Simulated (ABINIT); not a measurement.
Runs of ABINIT 10.8.3 (patched build) on YbAl3. It takes space group Pm-3m (No. 221, cubic). Conventional cell: a = 4.292 Å, b = 4.292 Å, c = 4.292 Å, α = 90.00°, β = 90.00°, γ = 90.00°. Yb (site symmetry m-3m) has 12 Al at 3.03 Å as nearest neighbours. Around Al (site symmetry 4/mmm) lie 4 Yb at 3.03 Å and 8 Al at 3.03 Å. The cell comes from a database or a generator and needn't be the stable form of this composition.

| level | potentials or basis | k mesh | cutoff (eV) | fine-grid cutoff | mesh quality | gap on the mesh (eV) | pressure (GPa) | moment (μB) |
| --- | --- | --- | --- | --- | --- | --- | --- | --- |
| LDA | JTH PAW LDA v2.0 | 2 × 2 × 2 | 680 | 1278.94 eV | coarse | none | (a) | 0.18 |
| LDA | JTH PAW LDA v2.0 | 4 × 4 × 4 | 680 | 1278.94 eV | coarse | none | (b) | 0.00 |
| PBE | JTH PAW PBE v2.0 | 5 × 5 × 5 | 544 | 1088.46 eV | not flagged | none | -2.6 | 0.00 |
| PBE | JTH PAW PBE v2.0 | 4 × 4 × 4 | 544 | 1088.46 eV | coarse | none | -2.8 | 0.00 |
| LDA | JTH PAW LDA v2.0 | 5 × 5 × 5 | 680 | 1278.94 eV | not flagged | none | -6.7 | 0.00 |

Alike in all rows: task single point; spin collinear, ferromagnetic start; cell as given; smearing fermi-dirac 0.05 eV.

Task: Estimate the missing entries.

Result: (a) -8.2; (b) -6.9.

Caveats: some runs use coarse meshes; small starting moments can end in a higher magnetic state in this program; spin-orbit coupling is left out, which moves the levels of the heavy elements; without U or exact exchange the f levels are misplaced, which can shift volumes.

A k mesh can miss the band edges, and the runs leave out spin-orbit coupling on Yb.

A gap of «none» marks a metal or a gap under the smearing width.

Wall time of the runs with 4 atoms in the input: PBE single point (2 runs), 2.7 to 2.9 min each; LDA single point (3 runs), 63 s to 4.8 min each. They ran on one thread of Arm Neoverse V1. Launch command: `abinit run.abi > log 2>&1`. Each time covers all that its run computed. The hosts were shared with other jobs, which can slow a run.
